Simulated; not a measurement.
# La (Lanthanum) (100): surface energy and levels, part 2 of 3

Aim: for La (Lanthanum), find the bulk's equilibrium cell, then cut the (100) surface, relax it and get its surface energy and levels.

DFT r2SCAN, scalar-relativistic, plane waves, PAW.

### Step 5. Cutting the (100) slab

Planes are indexed in the bulk's conventional cell (P6_3/mmc (No. 194)), a = 3.817 Å, b = 3.817 Å, c = 6.027 Å, α = 90.00°, β = 90.00°, γ = 120.00°.

The slab is a (100) slab, 14.3 Å thick as cut, with 15 Å of vacuum; its outer planes are La (top) and La (bottom).

The slab as cut. Layers, bottom to top:

| plane | atoms per cell | height over the lowest (Å) |
| --- | --- | --- |
| 1 | La | 0.00 |
| 2 | La | 1.10 |
| 3 | La | 3.31 |
| 4 | La | 4.41 |
| 5 | La | 6.61 |
| 6 | La | 7.71 |
| 7 | La | 9.92 |
| 8 | La | 11.02 |
| 9 | La | 13.22 |
| 10 | La | 14.32 |

### Step 6. The slab as cut, atoms at the bulk's places

The cell repeats along c, and a dipole correction in the vacuum removes the field between the copies.

input.yaml

```yaml
crystal:
  lattice:
    - [3.8170130915, 0.0, 0.0]
    - [0.0, 6.0269783406, 0.0]
    - [0.0, 0.0, 29.3243979834]
  atoms:
    - { symbol: La, position: [0.0, 0.75, 0.2557597262] }
    - { symbol: La, position: [0.5, 0.25, 0.293335153] }
    - { symbol: La, position: [0.5, 0.75, 0.3684860064] }
    - { symbol: La, position: [0.0, 0.25, 0.4060614332] }
    - { symbol: La, position: [0.0, 0.75, 0.4812122866] }
    - { symbol: La, position: [0.5, 0.25, 0.5187877134] }
    - { symbol: La, position: [0.5, 0.75, 0.5939385668] }
    - { symbol: La, position: [0.0, 0.25, 0.6315139936] }
    - { symbol: La, position: [0.0, 0.75, 0.706664847] }
    - { symbol: La, position: [0.5, 0.25, 0.7442402738] }
basis:
  ecutwfc: 500
kpoints:
  mp_grid: { grid: [9, 6, 1] }
hamiltonian:
  xc: r2scan
scf:
  occupations: { method: gaussian, width: 0.1 }
output:
  forces: true
  stress: true
  eigenvalues: true
  write_density: true
  write_potential: true
  elf: true
  volumetric_format: npy
efield:
  axis: 3
  dipole_correction: true
```

Command:

```sh
> dft run input.yaml --threads 2 --pin off --max-ram 5120MiB --backend cpu --events-out ev --progress --plain --runs-dir out
```

The log of the run:

```text
Warning: RAYON_NUM_THREADS=2 ignored (pool sized by the plan → 2); use --threads N
Engine: dft, x86_64-unknown-linux-gnu
Pseudopotentials: kind: paw
Pseudopotential: La, paw, valence charge 11, recommended cutoff 500 eV (meta_gga), La.paw
Functional definition: r2SCAN
  parameter k0 = 0.174
  parameter k1 = 0.065
  parameter a1 = 4.9479
  exchange = r2scan_x(k0 = k0, k1 = k1, a1 = a1)
  correlation = r2scan_c
Crystal: 10 atoms, lattice volume = 674.609 Å³
Basis set: ecut = 500 eV, 16971 PW (Γ), exchange–correlation on 120×180×864 points (64 copies of the dense FFT grid, shifted against one another)
Bands: 66, of which v1, the nominal top of the filled ones, is band 55 counted from 1 (54 counted from 0)
Symmetry: 4 space group operations
k-points: 20 of 54
Non-local potential: La, projectors of the file, l = 0: 3, l = 1: 2, l = 2: 2, l = 3: 3
PAW form: soft (Blöchl's): semilocal exchange-correlation on the pseudo side does not see the compensation charge
PAW frozen core: La, regenerated for the run's functional (the file was generated under x = pbe(κ = 0.804, μ = 0.2195149727645171), c = pbe(β = 0.06672455060314922))
PAW one-centre angular grid: La, 974 points (default); XC on 160 Gauss nodes
Initial density: superposition of atomic densities (neutral atoms: chi_scale 0, normalization atom), corrected by the library's trained network
Initial wavefunctions: pseudopotential atomic-orbital guess
Functional: x = r2scan, c = r2scan; τ floored in thin density (d = 2e-4 eV/Å³)
SCF iter   1: F=—  HF=-62643.757037 eV  |F-HF|=—  |Δ(HF+E_count)|=         —  Δρ=7.15e-3  dr2=3.87e0  dr2_τ=2.21e-2  ethr=1.77e-3  p=0.000 e·Å  D=1.07e-13 V/Å  ΔV_dip=-0.00 eV  dr2_dipole=1.13e-9  V_vac-E_F(+/−)=2.66/2.66 eV  ⟨swp⟩=9.3  Hψ=7753  notcnv=0
efield: sawtooth ramp at fractional position 0.9500 (placed from the atoms, in the widest stretch of the axis that holds none; the zero of the levels goes with the place), width 0.1000; the density the first Hamiltonian is built on has a dipole p = 0.000 e·Å; the dipole correction subtracts the counter field D = 1.07e-13 V/Å, which shifts the + side's vacuum level by -0.00 eV against the − side's; the planar-averaged density in the ramp window peaks in size at 1.0e-4 e/Å³
preconditioner: auto → LDOS  [metal: Δε(μ)=0.006 eV  Ē_g=1.591 eV  σ=0.100 eV  W_gap=0.03  n_scr=94 (ndim 8)  ℏωp=7.8 eV  f_vac=0.371  D(μ)=17.71/eV (n_scr^D=126)  β→1.0]
SCF iter   2: F=—  HF=-62644.231419 eV  |F-HF|=—  |Δ(HF+E_count)|=   4.74e-1  Δρ=3.47e-3  dr2=9.21e-2  dr2_τ=6.44e-3  ethr=1.77e-3  p=0.000 e·Å  D=4.85e-5 V/Å  ΔV_dip=-0.00 eV  dr2_dipole=1.11e-5  V_vac-E_F(+/−)=2.92/2.92 eV  ⟨swp⟩=4.8  Hψ=2889  notcnv=0  defer=43
SCF iter   3: F=—  HF=-62644.231055 eV  |F-HF|=—  |Δ(HF+E_count)|=   3.64e-4  Δρ=9.95e-4  dr2=5.74e-2  dr2_τ=5.97e-4  ethr=8.38e-5  p=0.000 e·Å  D=2.56e-5 V/Å  ΔV_dip=-0.00 eV  dr2_dipole=8.89e-6  V_vac-E_F(+/−)=2.93/2.93 eV  ⟨swp⟩=3.6  Hψ=2697  notcnv=0  defer=43
SCF iter   4: F=—  HF=-62644.231715 eV  |F-HF|=—  |Δ(HF+E_count)|=   6.60e-4  Δρ=2.87e-4  dr2=2.75e-3  dr2_τ=3.70e-5  ethr=5.22e-5  p=0.000 e·Å  D=2.22e-5 V/Å  ΔV_dip=-0.00 eV  dr2_dipole=1.32e-5  V_vac-E_F(+/−)=3.00/3.00 eV  ⟨swp⟩=2.2  Hψ=1653  notcnv=0  defer=42
SCF iter   5: F=—  HF=-62644.232193 eV  |F-HF|=—  |Δ(HF+E_count)|=   4.78e-4  Δρ=1.46e-4  dr2=4.87e-4  dr2_τ=7.12e-6  ethr=2.50e-6  p=0.000 e·Å  D=1.92e-5 V/Å  ΔV_dip=-0.00 eV  dr2_dipole=1.67e-7  V_vac-E_F(+/−)=2.99/2.99 eV  ⟨swp⟩=2.2  Hψ=2071  notcnv=0  defer=42
SCF iter   6: F=—  HF=-62644.232353 eV  |F-HF|=—  |Δ(HF+E_count)|=   1.60e-4  Δρ=5.55e-5  dr2=7.55e-5  dr2_τ=6.48e-7  ethr=4.42e-7  p=0.000 e·Å  D=9.51e-6 V/Å  ΔV_dip=-0.00 eV  dr2_dipole=1.38e-7  V_vac-E_F(+/−)=3.00/3.00 eV  ⟨swp⟩=2.9  Hψ=2343  notcnv=0  defer=42
SCF iter   7: F=—  HF=-62644.232646 eV  |F-HF|=—  |Δ(HF+E_count)|=   2.93e-4  Δρ=2.00e-5  dr2=1.76e-5  dr2_τ=1.29e-7  ethr=6.86e-8  p=0.000 e·Å  D=6.43e-6 V/Å  ΔV_dip=-0.00 eV  dr2_dipole=7.38e-9  V_vac-E_F(+/−)=3.00/3.01 eV  ⟨swp⟩=2.9  Hψ=2471  notcnv=0  defer=42
SCF iter   8: F=—  HF=-62644.232648 eV  |F-HF|=—  |Δ(HF+E_count)|=   2.51e-6  Δρ=7.48e-6  dr2=9.01e-7  dr2_τ=1.81e-8  ethr=1.60e-8  p=0.000 e·Å  D=1.34e-6 V/Å  ΔV_dip=-0.00 eV  dr2_dipole=4.92e-9  V_vac-E_F(+/−)=3.01/3.01 eV  ⟨swp⟩=2.5  Hψ=2214  notcnv=0  defer=42
SCF iter   9: F=—  HF=-62644.232649 eV  |F-HF|=—  |Δ(HF+E_count)|=   5.45e-7  Δρ=2.87e-6  dr2=1.26e-7  dr2_τ=1.45e-9  ethr=8.19e-10  p=0.000 e·Å  D=7.19e-7 V/Å  ΔV_dip=-0.00 eV  dr2_dipole=1.05e-9  V_vac-E_F(+/−)=3.01/3.01 eV  ⟨swp⟩=2.5  Hψ=2255  notcnv=0  defer=42
SCF iter  10: F=-62644.232649 eV  HF=-62644.232649 eV  |F-HF|=1.11e-8  |Δ(HF+E_count)|=   9.67e-8  Δρ=1.11e-6  dr2=1.99e-8  dr2_τ=3.97e-10  ethr=9.09e-11  p=-0.000 e·Å  D=-3.65e-7 V/Å  ΔV_dip=0.00 eV  dr2_dipole=5.10e-10  V_vac-E_F(+/−)=3.01/3.01 eV  ⟨swp⟩=27.5  Hψ=12601  notcnv=0
WARN: efield: at this solve's end the planar-averaged density reaches 2.57e-5 e/Å³ inside the ramp window [0.9159, 0.0841] (bound 1e-5 e/Å³); the window's nearer edge stands 5.03 Å from this solve's nearest atom along the axis. Its work functions, free energy, forces, stress, dipole, levels and responses can be off, and this figure does not tell by how much. A short vacuum, a low `basis.ecutwfc` or `basis.ecutrho_ratio` and negative occupations (`scf.occupations.method`) can put density there. See the manual's quickstart, § The vacuum guard
SCF 1 converged in 10 iterations: F = -62644.232649 eV  dr2 = 1.99e-8
WARN: The output density's exchange-correlation potential varies sharply where the density is thin. Do not read a vacuum level from v_tot or v_xc, or from such a field of the output density. On a cell that repeats whose density bears no net charge and no dipole along the vacuum's axis use v_es (v_loc + v_h of the components); under efield.dipole_correction with no amplitude use v_es + v_field, which holds any external_charges[].barrier, or the levels of the report's work_function block, which leave it out; under a non-zero efield.amplitude the vacuum is tilted and has no level; on a cell that repeats and bears such a dipole with no correction it is tilted too, and efield.dipole_correction with no amplitude gives each side of its ramp a level where efield: is served; in a cell that repeats whose density bears a net charge (total_charge, or a fill off its count) it is curved and has none; of a slab under crystal.periodic whose density bears no net charge use v_es, which has a level on each side, short of where the two are joined; of another it falls or rises all the way out and has none; of a slab beside external_charges read slab_vacuum_level instead, which it has where they leave it neutral. The grid or the basis barely resolves most such structure, and the values can differ between equally converged runs; as a rule a tighter scf.convergence.dr2_threshold does not remove it. Where the density itself ripples (under the LDA too) a higher basis.ecutwfc lessens it. The files hold the spikes' plane waves up to the density's cutoff. Files: v_tot_of_output_density and the like, and their columns of v_z.tsv (output.write_potential); v_xc_of_output_density and the like, and their columns of v_comp_z.tsv (output.write_potential_components). Measured: with its Gaussian average of σ = 0.25 Å subtracted twice, the exchange-correlation potential is over 0.1 eV at 15516 of the grid points where the equally averaged density (valence and model cores) is under 1e-3 e/Å³, and 1.70 eV at the most among them, at an averaged density of 4.2e-7 e/Å³. The input density's (outcome.potential() and, of a run that writes arrays, v_tot and v_xc) is over 0.1 eV, so measured, at 7123 points of its own thin density, 2.38 eV at the most. See output.write_potential in the manual, Limitations
SCF converged after 10 iterations
Free energy (F): -62644.232649 eV
Harris-Foulkes:  -62644.232649 eV  (|F-HF|=1.11e-8)
Internal energy: -62644.134426 eV  (E = F + TS)
E sigma→0 (E₀):  -62644.183538 eV
Entropy (-TS):   -0.098223 eV (-9.822 meV/atom)
Fermi energy:    4.871468 eV
Dipole field:    D = 0.000016 V/Å  (p = 0.000060 e·Å, saw-weighted, corrected)
Work function:   Φ+ = 3.0060 eV   Φ− = 3.0066 eV
Levels:          The Fermi level and band energies are counted from a zero that moves with the ramp; work functions are not
Vacuum region:   at the solve's end the planar-averaged density reaches 2.57e-5 e/Å³ inside the ramp window [0.9159, 0.0841] (bound 1e-5 e/Å³)
--- Per-component energies (eV) ---
  E_band       = -1209.781366
  E_kinetic    = 1917.319137
  E_local      = -48632.456371  (includes V_loc(G=0)·N_el)
  E_nonlocal   = 928.807084
  E_hartree    = 23352.765509
  E_xc         = -1312.586669
  E_vxc        = -1594.183228  (∫ρ·V_xc dr)
  E_paw        = -54368.333046  (= ΣΔE_a)
  E_vpaw       = -618.219017  (= ΣTr[D̂ρ^β])
  E_aug_tail   = 0.000001  (compensation charges beyond the density's cutoff)
  E_vtau       = 83.422822  (kinetic-family band-sum trace: ∫τ·v_τ [+ j·A + Jᵃ·Aᵃ] dr)
  E_efield     = 0.000000  (sawtooth field / dipole correction)
  E_vefield    = 0.000000  (∫n·V_field dr)
  E_ewald      = 15469.664804
  E_core_change = 0.685124  (= ΣΔE_core)
  E_smearing   = -0.098223  (= −TS)
  E_closure    = 0.000000  (closes the sum)
  Σ components = -62644.232649   (vs F -62644.232649, Δ=0.00e0)
--- Forces (eV/Å), atoms counted from 1 ---
  atom   1  La     0.00000000     0.00000000     0.13540233
  atom   2  La     0.00000000     0.00000000     0.17633738
  atom   3  La     0.00000000     0.00000000    -0.21756735
  atom   4  La     0.00000000     0.00000000    -0.13335785
  atom   5  La     0.00000000     0.00000000     0.03491400
  atom   6  La     0.00000000     0.00000000    -0.03493150
  atom   7  La     0.00000000     0.00000000     0.13337638
  atom   8  La     0.00000000     0.00000000     0.21757891
  atom   9  La     0.00000000     0.00000000    -0.17634696
  atom  10  La     0.00000000     0.00000000    -0.13541445
  max |Σ_I F_I| component: 9.11e-6 eV/Å
--- Stress (GPa, compression-positive) ---
       -0.503153       0.000000       0.000000
        0.000000      -0.713324       0.000000
        0.000000       0.000000      -0.404443
  P = ⅓ Tr σ = -0.5403 GPa (-5.403 kbar)
--- Band table (eV; the first three rows and the last of 20) ---
  k-point 0: bands = ["-29.5769", "-29.5769", "-29.1727", "-29.1544", "-29.1209", "-29.0556", "-29.0050", "-28.9486", "-28.9193", "-28.9120", "-13.2186", "-13.2080", "-13.0416", "-13.0206", "-13.0028", "-12.8468", "-12.8248", "-12.6733", "-12.6431", "-12.5463", "-12.4950", "-12.4945", "-12.4630", "-12.2554", "-12.2266", "-12.1762", "-12.1485", "-12.1366", "-12.1358", "-12.0747", "-12.0356", "-12.0304", "-11.9901", "-11.9283", "-11.8876", "-11.8716", "-11.8245", "-11.7959", "-11.7869", "-11.7250", "1.7192", "2.1731", "2.7370", "3.1911", "3.2497", "3.3068", "3.4182", "3.5967", "3.7188", "3.7779", "3.8601", "4.3298", "5.0010", "5.0178", "5.1687", "5.3730", "5.4889", "5.6258", "5.8071", "5.8095", "5.9015", "6.1271", "6.1279", "6.1743", "6.1915", "6.2134"]
  k-point 1: bands = ["-29.5739", "-29.5739", "-29.1650", "-29.1530", "-29.1168", "-29.0499", "-29.0002", "-28.9624", "-28.9301", "-28.9192", "-13.1800", "-13.1754", "-13.0315", "-13.0000", "-12.9733", "-12.9001", "-12.8610", "-12.7101", "-12.5255", "-12.4925", "-12.4864", "-12.4833", "-12.4830", "-12.2528", "-12.2428", "-12.2070", "-12.1405", "-12.1281", "-12.1233", "-12.0803", "-12.0334", "-12.0264", "-11.9815", "-11.9277", "-11.9109", "-11.9104", "-11.8435", "-11.8152", "-11.8086", "-11.8021", "1.9350", "2.3656", "2.8604", "3.1816", "3.2078", "3.2701", "3.3818", "3.5826", "3.6870", "3.8491", "4.4544", "4.4575", "4.7955", "5.0374", "5.0647", "5.1825", "5.3312", "5.4255", "5.6244", "5.7392", "5.9367", "5.9443", "6.0349", "6.1080", "6.1606", "6.1748"]
  k-point 2: bands = ["-29.5678", "-29.5678", "-29.1544", "-29.1516", "-29.0945", "-29.0302", "-29.0000", "-28.9859", "-28.9585", "-28.9380", "-13.1434", "-13.1332", "-12.9719", "-12.9693", "-12.9546", "-12.8439", "-12.8067", "-12.8033", "-12.6043", "-12.4576", "-12.4575", "-12.3920", "-12.3380", "-12.3153", "-12.2175", "-12.1787", "-12.1758", "-12.1586", "-12.1253", "-12.0921", "-12.0209", "-12.0177", "-11.9802", "-11.9752", "-11.9706", "-11.9493", "-11.9341", "-11.8943", "-11.8694", "-11.8432", "2.4987", "2.8765", "3.0648", "3.1954", "3.2110", "3.3555", "3.4894", "3.6609", "3.8198", "3.9253", "4.4810", "4.5289", "4.6139", "4.6492", "4.9513", "5.0065", "5.1260", "5.3188", "5.6271", "5.6454", "5.6697", "5.7272", "5.7628", "5.9446", "6.0041", "6.0282"]
  k-point 19: bands = ["-29.5074", "-29.5074", "-29.0905", "-29.0905", "-28.9653", "-28.9653", "-28.9528", "-28.9528", "-28.9288", "-28.9288", "-13.2652", "-13.2652", "-13.1191", "-13.1191", "-13.0179", "-13.0179", "-12.9634", "-12.9634", "-12.9343", "-12.9343", "-12.7762", "-12.7762", "-12.4681", "-12.4681", "-12.3583", "-12.3583", "-12.3312", "-12.3312", "-12.2195", "-12.2195", "-12.1636", "-12.1636", "-12.0747", "-12.0747", "-12.0276", "-12.0276", "-11.9946", "-11.9946", "-11.9666", "-11.9666", "3.3398", "3.3398", "3.3489", "3.3489", "3.6668", "3.6668", "3.7155", "3.7155", "3.9370", "3.9370", "4.6217", "4.6217", "4.6975", "4.6975", "4.7841", "4.7841", "4.9703", "4.9703", "5.0026", "5.0026", "5.6987", "5.6987", "5.8875", "5.8875", "6.0644", "6.0644"]
```

Run time: 59 s. Hardware: 2 threads of AMD EPYC 9R45 (Zen 5), shared host; peak memory 2.3 GiB.

This gives work function 3.01 eV.

Density in a lattice plane of the grid's cell (edges 3.82 and 29.32 Å, at 0.250 of the third edge), which holds La.

Ten even steps from '0' (0.00 e/Å³) to '9' (1.61 e/Å³):
```
000000
000000
000000
000000
019891
000100
971017
630003
003630
017971
110001
891019
000000
019891
000100
000000
000000
000000
000000
000000
```
Columns run along the first of these edges and rows up along the second, over one cell in 6 and 20 even steps from the bottom left corner. Atoms in the plane (fractional): La at (0.50, 0.29), La at (0.00, 0.41), La at (0.50, 0.52), La at (0.00, 0.63), La at (0.50, 0.74).

ELF in the same plane.

Ten even steps from '0' (0.00) to '9' (0.82):
```
000000
000000
000000
310101
149094
631313
792129
972527
217971
339793
421212
094149
112321
149094
623532
652125
000000
000000
000000
000000
```
Columns run along the first of these edges and rows up along the second, over one cell in 6 and 20 even steps from the bottom left corner. Atoms in the plane (fractional): La at (0.50, 0.29), La at (0.00, 0.41), La at (0.50, 0.52), La at (0.00, 0.63), La at (0.50, 0.74).

Both are smooth fields of the valence electrons: close to the nuclei they are not physical.

Maxima of ELF outside the ion cores: 0.79 between the atoms, 2.6 Å from La; 0.52 outside the outer layer, 2.5 Å from La.

[end of part 2 of 3]
